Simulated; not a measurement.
# CsZn4P3: a trial structure relaxed, part 2 of 2

Where does CsZn4P3 go from the start given, structure reported for this formula (P4/mmm, No. 123)?

DFT r2SCAN, scalar-relativistic, plane waves, PAW. The steps go on from the part before.

## (4) Changed: mp_grid.grid [5, 5, 2]

input.yaml

```yaml
crystal:
  lattice:
    - [4.0555794653, 0.0, 0.0]
    - [0.0, 4.0555794653, 0.0]
    - [0.0, 0.0, 10.4221603692]
  atoms:
    - { symbol: Cs, position: [0.0, 0.0, 0.5] }
    - { symbol: Zn, position: [0.0, 0.5, 0.1509540173] }
    - { symbol: Zn, position: [0.5, 0.0, 0.1509540173] }
    - { symbol: Zn, position: [0.0, 0.5, 0.8490459827] }
    - { symbol: Zn, position: [0.5, 0.0, 0.8490459827] }
    - { symbol: P, position: [0.5, 0.5, 0.2728828903] }
    - { symbol: P, position: [0.5, 0.5, 0.7271171097] }
    - { symbol: P, position: [0.0, 0.0, 0.0] }
basis:
  ecutwfc: 500
kpoints:
  mp_grid: { grid: [5, 5, 2] }
hamiltonian:
  xc: r2scan
scf:
  occupations: { method: gaussian, width: 0.02 }
output:
  forces: true
  eigenvalues: true
  stress: true
```

Launch:

```
dft run input.yaml --threads 1 --pin off --max-ram 2560MiB --backend cpu --events-out ev --progress --plain --runs-dir out
```

Standard output, shortened:

```text
Warning: RAYON_NUM_THREADS=1 ignored (pool sized by the plan → 1); use --threads N
[...]
Pseudopotentials: kind: paw
Pseudopotential: Cs, paw, valence charge 9, recommended cutoff 500 eV (meta_gga), Cs.paw
Pseudopotential: Zn, paw, valence charge 12, recommended cutoff 500 eV (meta_gga), Zn.paw
Pseudopotential: P, paw, valence charge 5, recommended cutoff 500 eV (meta_gga), P.paw
Functional definition: r2SCAN
[...]
Crystal: 8 atoms, lattice volume = 171.421 Å³
Basis set: ecut = 500 eV, 4383 PW (Γ), exchange–correlation on 120×120×320 points (64 copies of the dense FFT grid, shifted against one another)
Bands: 44, of which v1, the nominal top of the filled ones, is band 36 counted from 1 (35 counted from 0)
Symmetry: 16 space group operations
Space group: P4/mmm (ITA 123), of the structure as read, at distance tolerance 5.6e-5 Å
k-points: 12 of 50
[...]
SCF converged after 8 iterations
Free energy (F): -21269.402140 eV
[...]
E sigma→0 (E₀):  -21269.402140 eV
Fermi energy:    7.761397 eV
[...]
--- Forces (eV/Å), atoms counted from 1 ---
  atom   1  Cs     0.00000000    -0.00000000     0.00000000
  atom   2  Zn     0.00000000     0.00000000    -0.00141196
  atom   3  Zn     0.00000000     0.00000000    -0.00141196
  atom   4  Zn     0.00000000     0.00000000     0.00141196
  atom   5  Zn     0.00000000     0.00000000     0.00141196
  atom   6  P      0.00000000     0.00000000    -0.00640123
  atom   7  P      0.00000000     0.00000000     0.00640123
  atom   8  P     -0.00000000     0.00000000     0.00000000
[...]
--- Stress (GPa, compression-positive) ---
        0.138123       0.000000       0.000000
        0.000000       0.138123       0.000000
        0.000000       0.000000      -0.062797
  P = ⅓ Tr σ = 0.0711 GPa (0.711 kbar)
--- Band table (eV; the first three rows and the last of 12) ---
[...]
```

Run time: 18 s. Hardware: 1 thread of Arm Neoverse V1, shared host; peak memory 0.73 GiB.

| run | ending | energy change | pressure (GPa) | gap (eV) | force (eV/Å) | cycles | time |
| --- | --- | --- | --- | --- | --- | --- | --- |
| step 3 | converged | 0 | 0.0 | 0.39 | 0.00 | - | 4.7 min |
| variant | converged | +6.3 meV/atom | 0.1 | 0.39 | 0.01 | 8 | 18 s |

Changing the k-point mesh moves the energy by +6.3 meV/atom. Sampling errors of the energy have no fixed sign. These settings are too coarse to quote as the system's properties.

## (5) Results

The summary covers parts 1 to 2. Changes of volume or cell count from the first structure of part 1.

Formation energies count from the elements, computed with the same settings in runs not shown here.

| quantity | value |
| --- | --- |
| cell | a = 4.056 Å, b = 4.056 Å, c = 10.422 Å, α = 90.00°, β = 90.00°, γ = 90.00° |
| space group | P4/mmm (No. 123) |
| volume | 21.43 Å³/atom |
| gap on the mesh | 0.39 eV |
| formation energy from the elements | -0.420 eV/atom |

In words: The space group stayed P4/mmm, and from the first guess the volume went from 21.56 to 21.43 Å³/atom. With -0.42 eV/atom it lies under the elements, which doesn't yet make it stable against other compounds of them.

These are semilocal Kohn-Sham gaps, which aren't the measured quantity. Such gaps usually fall short of the measured ones.
